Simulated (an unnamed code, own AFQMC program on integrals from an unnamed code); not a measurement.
# CuB (singlet): AFQMC on the coupled-cluster ladder at distance Cu1–B2 = 1.957 Å, def2-SVP

Aim: compute CuB (singlet) with auxiliary-field quantum Monte Carlo on the same integrals as coupled cluster, and set the energies side by side.

Program: unnamed code, Gaussian basis, and an in-house AFQMC program on its integrals; all values are calculated. Level of theory: def2-SVP, frozen cores. These are calculated values, not measurements.

The runs, in order: PBE (unrestricted); r2SCAN (unrestricted); PBE0 (unrestricted); B3LYP (unrestricted); wB97M-V (unrestricted); B2PLYP (unrestricted); CCSD(T) on RHF; CCSDT(Q) on RHF; Phaseless AFQMC, CISD trial on RHF; Free-projection AFQMC, CISD trial on RHF; Free-projection AFQMC, first-order trial on RHF; Phaseless AFQMC, CISD trial on RHF; Phaseless AFQMC, CISD trial on RHF; UHF; CCSD(T) on UHF; CCSDT(Q) on UHF; Phaseless AFQMC, CISD trial on UHF; Phaseless AFQMC, single-determinant trial on UHF; Free-projection AFQMC, CISD trial on UHF; Free-projection AFQMC, first-order trial on UHF; Phaseless AFQMC, CISD trial on UHF.

7 further runs of the same task are left out: 7 that didn't finish. Runs told in other sessions of the task aren't counted.

**1. The system**

The geometry derives from a PBE0/def2-TZVP stationary point (not a proven minimum). One bond is set to the value named and the two fragments are kept rigid.

2 atoms, charge 0, spin multiplicity 1.

Atoms are counted from 1 here; the program's logs count them from 0.

Bond lengths: Cu1–B2 1.957 Å.

**2. PBE (unrestricted)**

The input, in.yaml:

```yaml
crystal:
  periodic: [false, false, false]
  atoms:
    - {symbol: Cu, position_ang: [0.000000, 0.000000, 0.000000]}
    - {symbol: B, position_ang: [0.000000, 0.000000, 1.956974]}
basis:
  gaussian: {orbitals: def2-SVP}
magnetization: {spin_polarized: true, initial_magnetization: 0}
hamiltonian: {xc: {name: PBE}}
output: {orbitals: {seedname: orbitals}}
```

The run is started by

```console
dft run in.yaml --threads 1 --pin off --events-out ev --progress --plain --max-ram 1382MiB
```

Standard output, shortened:

```text
Functional definition: PBE
  name "PBE"
  cite "Perdew, Burke & Ernzerhof, Phys. Rev. Lett. 77, 3865 (1996) doi:10.1103/PhysRevLett.77.3865"
  parent pbe
[...]
538 factors; their error is unknown
[...]
mean field -45298.00061305 eV, -1664.6708184420 hartree, gradient 5.3e-6 eV, S^2 0.054523; 14 other end points of the search recorded, 0 dependent functions left out
reference -45298.00064970 eV, -1664.6708197889 hartree; 17, 17 occupied and 28, 28 virtual orbitals, 538 factors
Total energy: -45298.00064970 eV, -1664.6708197889 hartree
```

Run time: 7 s. Hardware: 1 thread of Intel Xeon Platinum 8488C (Sapphire Rapids), shared host.

From the report: ⟨S²⟩ of the determinant 0.055 (pure singlet: 0.00).

**3. r2SCAN (unrestricted)**

Edit in.yaml of step 2 so:

```diff
@@ -8,3 +8,2 @@
 magnetization: {spin_polarized: true, initial_magnetization: 0}
-hamiltonian: {xc: {name: PBE}}
-output: {orbitals: {seedname: orbitals}}
+hamiltonian: {xc: {name: r2SCAN}}
```

Same command.

Standard output, shortened:

```text
Functional definition: r2SCAN
  name "r2SCAN"
  cite "Furness, Kaplan, Ning, Perdew & Sun, J. Phys. Chem. Lett. 11, 8208 (2020) doi:10.1021/acs.jpclett.0c02405"
  cite "Furness, Kaplan, Ning, Perdew & Sun, J. Phys. Chem. Lett. 11, 9248 (2020) doi:10.1021/acs.jpclett.0c03077"
  parent r2scan
[...]
538 factors; their error is unknown
[...]
mean field -45304.77898993 eV, -1664.9199191976 hartree, gradient 3.3e-5 eV, S^2 0.444067; 10 other end points of the search recorded, 0 dependent functions left out
reference -45304.77900619 eV, -1664.9199197955 hartree; 17, 17 occupied and 28, 28 virtual orbitals, 538 factors
Total energy: -45304.77900619 eV, -1664.9199197955 hartree
```

It took 9.5 s on 1 thread of Intel Xeon Platinum 8488C (Sapphire Rapids), shared host.

From the report: ⟨S²⟩ of the determinant 0.444 (pure singlet: 0.00).

**4. PBE0 (unrestricted)**

Edit in.yaml of step 3 so:

```diff
@@ -8,2 +8,3 @@
 magnetization: {spin_polarized: true, initial_magnetization: 0}
-hamiltonian: {xc: {name: r2SCAN}}
+hamiltonian: {xc: {name: PBE0}}
+output: {orbitals: {seedname: orbitals}}
```

Same command.

Standard output, shortened:

```text
Functional definition: PBE0
  name "PBE0"
  cite "Adamo & Barone, J. Chem. Phys. 110, 6158 (1999) doi:10.1063/1.478522"
  cite "Perdew, Burke & Ernzerhof, Phys. Rev. Lett. 77, 3865 (1996) doi:10.1103/PhysRevLett.77.3865"
  parent pbe
[...]
492 factors; integrals over basis functions are off by at most 1.3e-3 eV
[...]
mean field -45297.84045375 eV, -1664.6649326961 hartree, gradient 1.2e-5 eV, S^2 0.369518; 5 other end points of the search recorded, 0 dependent functions left out
reference -45297.84048109 eV, -1664.6649337010 hartree; 17, 17 occupied and 28, 28 virtual orbitals, 492 factors
Total energy: -45297.84048109 eV, -1664.6649337010 hartree
```

Run time: 3 s. Hardware: 1 thread of Intel Xeon Platinum 8488C (Sapphire Rapids), shared host.

From the report: ⟨S²⟩ of the determinant 0.370 (pure singlet: 0.00).

**5. B3LYP (unrestricted)**

Edit in.yaml of step 4 so:

```diff
@@ -8,3 +8,2 @@
 magnetization: {spin_polarized: true, initial_magnetization: 0}
-hamiltonian: {xc: {name: PBE0}}
-output: {orbitals: {seedname: orbitals}}
+hamiltonian: {xc: {name: B3LYP}}
```

Same command.

Standard output, shortened:

```text
Functional definition: B3LYP
  name "B3LYP"
  cite "Stephens, Devlin, Chabalowski & Frisch, J. Phys. Chem. 98, 11623 (1994) doi:10.1021/j100096a001"
  cite "Becke, Phys. Rev. A 38, 3098 (1988) doi:10.1103/PhysRevA.38.3098"
  cite "Lee, Yang & Parr, Phys. Rev. B 37, 785 (1988) doi:10.1103/PhysRevB.37.785"
  cite "Vosko, Wilk & Nusair, Can. J. Phys. 58, 1200 (1980) doi:10.1139/p80-159"
[...]
492 factors; integrals over basis functions are off by at most 1.3e-3 eV
[...]
mean field -45307.09128772 eV, -1665.0048945744 hartree, gradient 1.7e-5 eV, S^2 0.141577; 5 other end points of the search recorded, 0 dependent functions left out
reference -45307.09147889 eV, -1665.0049015996 hartree; 17, 17 occupied and 28, 28 virtual orbitals, 492 factors
Total energy: -45307.09147889 eV, -1665.0049015996 hartree
```

Run time: 3.6 s. Hardware: 1 thread of Intel Xeon Platinum 8488C (Sapphire Rapids), shared host.

From the report: ⟨S²⟩ of the determinant 0.142 (pure singlet: 0.00).

**6. wB97M-V (unrestricted)**

Edit in.yaml of step 5 so:

```diff
@@ -8,2 +8,3 @@
 magnetization: {spin_polarized: true, initial_magnetization: 0}
-hamiltonian: {xc: {name: B3LYP}}
+hamiltonian: {xc: {name: wB97M-V}}
+output: {orbitals: {seedname: orbitals}}
```

Same command.

Standard output, shortened:

```text
Functional definition: wB97M-V
  name "wB97M-V"
  cite "Mardirossian & Head-Gordon, J. Chem. Phys. 144, 214110 (2016) doi:10.1063/1.4952647"
  cite "Becke, J. Chem. Phys. 107, 8554 (1997) doi:10.1063/1.475007"
  cite "Vydrov & Van Voorhis, J. Chem. Phys. 133, 244103 (2010) doi:10.1063/1.3521275"
  # Of w^i u^j: cxij and so on, Table III.
[...]
  gx(w, u) = 1 - cx + cx01*u + cx10*w
[...]
492 factors; integrals over basis functions are off by at most 1.3e-3 eV
97 factors; integrals over basis functions are off by at most 1.2e-4 eV
[...]
mean field -45302.74471318 eV, -1664.8451609060 hartree, gradient 1.6e-5 eV, S^2 0.000000; 2 other end points of the search recorded, 0 dependent functions left out
reference -45302.74475712 eV, -1664.8451625210 hartree; 17, 17 occupied and 28, 28 virtual orbitals, 492 factors
Total energy: -45302.74475712 eV, -1664.8451625210 hartree
```

It took 6.5 s on 1 thread of Intel Xeon Platinum 8488C (Sapphire Rapids), shared host.

From the report: ⟨S²⟩ of the determinant 0.000 (pure singlet: 0.00).

**7. B2PLYP (unrestricted)**

Edit in.yaml of step 6 so:

```diff
@@ -8,3 +8,3 @@
 magnetization: {spin_polarized: true, initial_magnetization: 0}
-hamiltonian: {xc: {name: wB97M-V}}
-output: {orbitals: {seedname: orbitals}}
+hamiltonian: {xc: {name: B2PLYP}}
+correlation: {electrons: outside_noble_gas}
```

Same command.

Standard output, shortened:

```text
Functional definition: B2PLYP
  name "B2PLYP"
  cite "Grimme, J. Chem. Phys. 124, 034108 (2006) doi:10.1063/1.2148954"
  cite "Becke, Phys. Rev. A 38, 3098 (1988) doi:10.1103/PhysRevA.38.3098"
  cite "Lee, Yang & Parr, Phys. Rev. B 37, 785 (1988) doi:10.1103/PhysRevB.37.785"
[...]
492 factors; integrals over basis functions are off by at most 1.3e-3 eV
[...]
mean field -45292.08384541 eV, -1664.4533812417 hartree, gradient 1.3e-6 eV, S^2 0.535192; 12 other end points of the search recorded, 0 dependent functions left out
10 core orbitals not correlated: weight in the atoms' cores, before any rotation towards them, 1.000 or more for the frozen orbitals, at most 0.000 for the correlated occupied ones
reference -45292.08396447 eV, -1664.4533856172 hartree; 7, 7 occupied and 28, 28 virtual orbitals, 492 factors
second order -12.81981697 eV of doubles, -0.00000000 eV of singles
Total energy: -45295.54531505 eV, -1664.5805879049 hartree
```

It took 8 s on 1 thread of Intel Xeon Platinum 8488C (Sapphire Rapids), shared host.

From the report: ⟨S²⟩ of the determinant 0.535 (pure singlet: 0.00). The determinant of B2PLYP (⟨S²⟩ 0.54) is far from a pure spin state, so its energy mixes those of several spin states; that is harmless only where they are near-degenerate.

**8. CCSD(T) on RHF**

The input, in.yaml:

```yaml
crystal:
  periodic: [false, false, false]
  atoms:
    - {symbol: Cu, position_ang: [0.000000, 0.000000, 0.000000]}
    - {symbol: B, position_ang: [0.000000, 0.000000, 1.956974]}
basis:
  gaussian: {orbitals: def2-SVP}
magnetization: {spin_polarized: false}
correlation: {method: ccsd_t, electrons: outside_noble_gas, hamiltonian_folder: ham}
```

Same command.

Standard output, shortened:

```text
Functional definition: HF
  name "HF"
  cite "Fock, Z. Phys. 61, 126 (1930) doi:10.1007/BF01340294"
  parent pbe
[...]
492 factors; integrals over basis functions are off by at most 1.3e-3 eV
[...]
mean field -45257.73547556 eV, -1663.1911019318 hartree, gradient 1.7e-6 eV, S^2 0.000000; 3 other end points of the search recorded, 0 dependent functions left out; unrestricted orbitals would lower it
[...]
reference -45257.73547556 eV, -1663.1911019318 hartree; 7, 7 occupied and 28, 28 virtual orbitals, 492 factors
second order -10.34054213 eV of doubles, -0.00000000 eV of singles
cycle   1  -9.98300739 eV  change   -6.1e-3 eV  update   7.3e-3
[...]
cycle  12  -9.98899147 eV  change    7.0e-6 eV  update   3.3e-6
perturbative correction -0.66614640 eV, -0.0244804286 hartree
Total energy: -45268.39061342 eV, -1663.5826710260 hartree
```

It took 1.2 s on 1 thread of Intel Xeon Platinum 8488C (Sapphire Rapids), shared host.

From the report: correlation -10.6551 eV; T1 0.052; largest double amplitude 0.12.

This run also writes the integrals to the folder ham.

**9. CCSDT(Q) on RHF**

Edit in.yaml of step 8 so:

```diff
@@ -8,2 +8,2 @@
 magnetization: {spin_polarized: false}
-correlation: {method: ccsd_t, electrons: outside_noble_gas, hamiltonian_folder: ham}
+correlation: {method: ccsdt_q, electrons: outside_noble_gas}
```

Same command.

Standard output, shortened:

```text
Functional definition: HF
  name "HF"
  cite "Fock, Z. Phys. 61, 126 (1930) doi:10.1007/BF01340294"
  parent pbe
[...]
824 factors; integrals over basis functions are off by at most 1.2e-7 eV
[...]
mean field -45257.73556570 eV, -1663.1911052444 hartree, gradient 2.1e-6 eV, S^2 0.000000; 2 other end points of the search recorded, 0 dependent functions left out; unrestricted orbitals would lower it
[...]
reference -45257.73556570 eV, -1663.1911052444 hartree; 7, 7 occupied and 28, 28 virtual orbitals, 824 factors
second order -10.34058624 eV of doubles, -0.00000000 eV of singles
cycle   1  -8.95864335 eV  change     1.4e0 eV  update   2.1e-1
[...]
cycle  27  -10.69151573 eV  change    9.1e-7 eV  update   9.2e-7
perturbative correction 0.01667526 eV, 0.0006128046 hartree
Total energy: -45268.41040617 eV, -1663.5833983961 hartree
```

It took 7.5 s on 1 thread of Intel Xeon Platinum 8488C (Sapphire Rapids), shared host.

From the report: correlation -10.6748 eV; T1 0.063; largest double amplitude 0.14.

**10. Phaseless AFQMC, CISD trial on RHF**

It reads the integrals that the CCSD(T) run on this determinant wrote.

The run is started by

```console
afqmc ham --method phaseless --trial cisd --walkers 60 --populations 1 --least-time 40 --time-step 0.005 --steps-per-block 50 --equilibration-blocks 40 --max-blocks 300 --target-error 0.00045 --factor-cut 1e-05 --seed 9772 --release-times 0.24,0.6,1.2,1.8,2.6 --release-step 0.04 --release-every 4 --taylor-order 6
```

Standard output:

```text
orbitals 35  electrons 7 7  factors 298 of 492
reference energy -1663.19110193 Eh
CCSD correlation -0.36708862 Eh in 17 cycles, weight of the determinant in the CISD state 0.7856
energy of the start -1663.558190 Eh
 block  time / (1/Eh)  mean weight  energy / Eh
     1     0.250  0.9994  -1663.560237
     2     0.500  0.9999  -1663.561320
     3     0.750  0.9965  -1663.563623
     4     1.000  0.9985  -1663.563836
     5     1.250  0.9966  -1663.563621
     6     1.500  1.0019  -1663.570049
     7     1.750  1.0010  -1663.565702
     8     2.000  0.9988  -1663.576187
     9     2.250  1.0015  -1663.576958
    10     2.500  0.9989  -1663.592906
    17     4.250  0.9940  -1663.573984
    25     6.250  0.9981  -1663.590162
    33     8.250  0.9979  -1663.597956
    41    10.250  1.0008  -1663.551221
    49    12.250  0.9991  -1663.623870
    57    14.250  1.0017  -1663.548037
    65    16.250  0.9978  -1663.570540
    73    18.250  1.0013  -1663.579560
    81    20.250  1.0032  -1663.615751
    89    22.250  1.0015  -1663.579808
    97    24.250  0.9980  -1663.582374
   105    26.250  1.0006  -1663.592984
   113    28.250  0.9991  -1663.616798
   121    30.250  0.9947  -1663.604342
   129    32.250  1.0013  -1663.585779
   137    34.250  1.0055  -1663.568251
   145    36.250  0.9997  -1663.564469
   153    38.250  1.0005  -1663.601732
   161    40.250  0.9960  -1663.590972
   169    42.250  0.9929  -1663.549544
   177    44.250  0.9965  -1663.572025
   185    46.250  1.0007  -1663.600229
   193    48.250  0.9981  -1663.580678
   201    50.250  1.0012  -1663.594067
   209    52.250  1.0004  -1663.603096
   217    54.250  0.9967  -1663.581872
   225    56.250  1.0020  -1663.593901
   233    58.250  0.9983  -1663.538919
   241    60.250  1.0051  -1663.588183
   249    62.250  1.0002  -1663.572742
   257    64.250  1.0001  -1663.582830
   265    66.250  0.9947  -1663.564035
   273    68.250  1.0012  -1663.618818
   281    70.250  1.0039  -1663.600318
   289    72.250  1.0020  -1663.577502
   297    74.250  0.9974  -1663.544951
   305    76.250  1.0004  -1663.561178
   313    78.250  1.0005  -1663.553837
   321    80.250  1.0001  -1663.635523
   329    82.250  0.9961  -1663.553093
   337    84.250  0.9984  -1663.631429
blocks merged  error / Eh  count
     1  0.001281  300
     2  0.001479  150
     4  0.001655  75
     8  0.001926  37
    16  0.001449  18
    32  0.001068  9
released: time / (1/Eh)  energy / Eh  error  mean overlap
  0.24  -1663.580218  0.002416  1.0022
  0.60  -1663.586390  0.003343  0.9884
  1.20  -1663.586570  0.006325  0.9863
  1.80  -1663.578325  0.011320  0.9640
  2.60  -1663.568722  0.030592  0.9868
energy -1663.584188 +/- 0.001926 Eh
```

Energy -45268.4319 ± 0.0524 eV. The run doesn't count as converged. Caveats: constraint bias not in the error; error above the target.

**11. Free-projection AFQMC, CISD trial on RHF**

It reads the integrals that the CCSD(T) run on this determinant wrote.

The run is started by

```console
afqmc ham --method free --trial cisd --walkers 60 --time-step 0.03 --max-blocks 80 --target-error 0.00045 --factor-cut 1e-05 --seed 5498 --times 0,0.21,0.42,0.81,1.2,1.8,2.4,3 --taylor-order 8
```

Standard output:

```text
orbitals 35  electrons 7 7  factors 298 of 492
reference energy -1663.19110193 Eh
CCSD correlation -0.36708862 Eh in 17 cycles, weight of the determinant in the CISD state 0.7856
repeat  energy at the last time / Eh  error
    10  -1663.586432  0.010293
    20  -1663.589518  0.006571
    30  -1663.584244  0.005523
    40  -1663.586523  0.004651
    50  -1663.584205  0.004020
    60  -1663.583930  0.004197
    70  -1663.580743  0.004004
    80  -1663.584521  0.003870
time / (1/Eh)  energy / Eh  error  mean overlap
  0.00  -1663.556355  0.001243  1.2677
  0.21  -1663.565747  0.000891  1.2739
  0.42  -1663.572526  0.001021  1.2687
  0.81  -1663.575669  0.001104  1.2835
  1.20  -1663.577989  0.001449  1.2977
  1.80  -1663.580812  0.002517  1.3115
  2.40  -1663.579274  0.002782  1.3398
  3.00  -1663.584521  0.003870  1.3150
energy -1663.584521 +/- 0.003870 Eh
```

Energy -45268.4410 ± 0.1053 eV. The run doesn't count as converged. Caveats: remainder of the start not in the error; error above the target.

**12. Free-projection AFQMC, first-order trial on RHF (settings varied)**

It reads the integrals that the CCSD(T) run on this determinant wrote.

The run is started by

```console
afqmc ham --method free --trial mp1 --walkers 20 --time-step 0.05 --max-blocks 60 --target-error 0.0009 --factor-cut 1e-05 --seed 461 --times 0.0,0.4,0.8,1.6,2.4 --taylor-order 10
```

Standard output:

```text
orbitals 35  electrons 7 7  factors 298 of 492
reference energy -1663.19110193 Eh
CCSD correlation -0.36708862 Eh in 17 cycles, weight of the determinant in the CISD state 0.7856
repeat  energy at the last time / Eh  error
    10  -1663.585026  0.010647
    20  -1663.575949  0.009547
    30  -1663.577202  0.007026
    40  -1663.580710  0.006159
    50  -1663.581366  0.005516
    60  -1663.583657  0.005036
time / (1/Eh)  energy / Eh  error  mean overlap
  0.00  -1663.555518  0.002303  1.1411
  0.40  -1663.573940  0.002404  1.1212
  0.80  -1663.577898  0.002883  1.1153
  1.60  -1663.573416  0.004571  1.1051
  2.40  -1663.583657  0.005036  1.0683
energy -1663.583657 +/- 0.005036 Eh
```

Hardware: 1 thread of Intel Xeon Platinum 8488C (Sapphire Rapids), shared host.

Energy -45268.4174 ± 0.1370 eV. The run doesn't count as converged. Caveats: remainder of the start not in the error; error above the target.

**13. Phaseless AFQMC, CISD trial on RHF (settings varied)**

It reads the integrals that the CCSD(T) run on this determinant wrote.

The run is started by

```console
afqmc ham --method phaseless --trial cisd --walkers 40 --populations 1 --least-time 40 --time-step 0.0025 --steps-per-block 25 --equilibration-blocks 96 --max-blocks 960 --target-error 0.0009 --factor-cut 1e-05 --seed 1666 --release-times 0.5,1,2 --release-step 0.05 --release-every 16 --taylor-order 4
```

Standard output:

```text
orbitals 35  electrons 7 7  factors 298 of 492
reference energy -1663.19110193 Eh
CCSD correlation -0.36708862 Eh in 17 cycles, weight of the determinant in the CISD state 0.7856
energy of the start -1663.558190 Eh
 block  time / (1/Eh)  mean weight  energy / Eh
     1     0.062  0.9992  -1663.555301
     2     0.125  0.9993  -1663.554816
     3     0.188  1.0007  -1663.554461
     4     0.250  0.9998  -1663.557327
     5     0.312  1.0009  -1663.561148
     6     0.375  0.9996  -1663.557525
     7     0.438  1.0008  -1663.559950
     8     0.500  1.0004  -1663.560886
     9     0.562  0.9965  -1663.562782
    10     0.625  1.0004  -1663.561274
    27     1.688  1.0001  -1663.571741
    53     3.312  1.0024  -1663.571314
    79     4.938  1.0011  -1663.571998
   105     6.562  0.9986  -1663.558100
   131     8.188  0.9999  -1663.555285
   157     9.812  1.0006  -1663.577054
   183    11.438  1.0024  -1663.578090
   209    13.062  0.9997  -1663.571856
   235    14.688  1.0052  -1663.578242
   261    16.312  1.0030  -1663.563484
   287    17.938  0.9999  -1663.616606
   313    19.562  0.9979  -1663.572668
   339    21.188  0.9982  -1663.550903
   365    22.812  0.9998  -1663.578493
   391    24.438  0.9986  -1663.569704
   417    26.062  1.0008  -1663.587493
   443    27.688  0.9996  -1663.626146
   469    29.313  0.9961  -1663.598028
   495    30.938  1.0025  -1663.610724
   521    32.562  1.0017  -1663.569362
   547    34.188  0.9981  -1663.668296
   573    35.812  0.9980  -1663.572763
   599    37.438  1.0007  -1663.563551
   625    39.062  0.9988  -1663.610537
   651    40.688  0.9983  -1663.551302
   677    42.312  0.9970  -1663.592761
   703    43.938  1.0015  -1663.562310
   729    45.562  1.0012  -1663.600917
   755    47.188  0.9983  -1663.541241
   781    48.812  1.0006  -1663.581604
   807    50.438  1.0035  -1663.558417
   833    52.062  1.0016  -1663.567892
   859    53.688  1.0028  -1663.610684
   885    55.312  0.9990  -1663.624875
   911    56.938  1.0011  -1663.540669
   937    58.563  1.0012  -1663.581538
   963    60.188  1.0003  -1663.593598
   989    61.812  1.0010  -1663.571825
  1015    63.438  0.9981  -1663.555636
  1041    65.062  0.9983  -1663.573297
blocks merged  error / Eh  count
     1  0.000768  960
     2  0.000998  480
     4  0.001296  240
     8  0.001636  120
    16  0.001838  60
    32  0.002162  30
    64  0.002370  15
released: time / (1/Eh)  energy / Eh  error  mean overlap
  0.50  -1663.581259  0.003041  0.9927
  1.00  -1663.583189  0.006290  0.9842
  2.00  -1663.564969  0.009984  1.0282
energy -1663.579717 +/- 0.002162 Eh
```

Energy -45268.3102 ± 0.0588 eV. Caveats: constraint bias not in the error; error above the target.

(Continued in part 2 of 2.)
